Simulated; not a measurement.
# Si2Ru: equation of state with r2SCAN

Si2Ru:

```
CELL_PARAMETERS angstrom
0.00000 2.84129 2.84129
2.84129 0.00000 2.84129
2.84129 2.84129 0.00000
ATOMIC_POSITIONS crystal
Ru 0.00000 0.00000 0.00000
Si 0.75000 0.75000 0.75000
Si 0.25000 0.25000 0.25000
```

The cell comes from a database or a generator and needn't be the stable form of this composition.

```json
{
  "Program": "unnamed code",
  "Task": "equation of state",
  "Functional": "r2SCAN",
  "Potentials or basis": "all-electron LAPW, scalar-relativistic",
  "Basis error allowed": "0.002 eV/atom",
  "k mesh": "8 × 8 × 8",
  "Occupations": "fermi-dirac, width 0.05 eV",
  "Spin": "no spin polarisation"
}
```

| Property | Result |
| --- | --- |
| Equilibrium volume | 14.93 Å³/atom |
| Bulk modulus | 180 GPa |
| Pressure derivative of the bulk modulus | 3.7 (rough: it moves with the points fitted) |

Energy against volume, from the lowest point:
| volume (Å³/atom) | energy (meV/atom) |
| --- | --- |
| 14.374 | 12.43 |
| 14.680 | 2.44 |
| 14.986 | 0.00 |
| 15.292 | 4.48 |
| 15.598 | 15.39 |
| 15.903 | 32.06 |
| 16.209 | 53.81 |

All runs of the series together: 59 s on 2 threads of Arm Neoverse V1 (shared host).
